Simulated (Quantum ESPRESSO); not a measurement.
Runs of Quantum ESPRESSO 7.5 on Si. Symmetry: P6_3/mmc, No. 194, hexagonal system. Conventional cell: a = 3.831 Å, b = 3.831 Å, c = 6.333 Å, α = 90.00°, β = 90.00°, γ = 120.00°. Si (site symmetry 3m) is surrounded by 4 Si at 2.35 to 2.37 Å. This isn't the form of Si at room conditions, which is diamond.

```tsv
level	potentials or basis	k mesh	cutoff (eV)	k mesh of the self-consistent run	form of the LDA	gap on the mesh (eV)
PBEsol	PseudoDojo 0.4.1 SR PBEsol standard	6 × 6 × 4	490	12 × 12 × 4	-	0.30
PBEsol	PseudoDojo 0.4.1 SR PBEsol standard	18 × 18 × 10	490	18 × 18 × 10	-	0.30
LDA	PseudoDojo 0.4.1 SR LDA standard	6 × 6 × 4	435	12 × 12 × 4	PW92	0.33
PBEsol	PseudoDojo 0.4.1 SR PBEsol standard	15 × 15 × 10	490	15 × 15 × 10	-	(a)
```


Problem. Fill in the values left out.

Solution. (a) 0.32.

Caveats: an odd mesh through Γ misses points on the zone boundary, where band edges often lie (some runs).

Not every run made on this cell is shown here.

Wall time of the runs with 4 atoms in the input: LDA single point, 58 s; PBEsol single point (3 runs), 97 s to 4.5 min each. They ran on one thread of AMD EPYC 7R43 (Zen 3) or Arm Neoverse V2. This isn't a like-for-like benchmark. The hosts were shared with other jobs, which can slow a run.
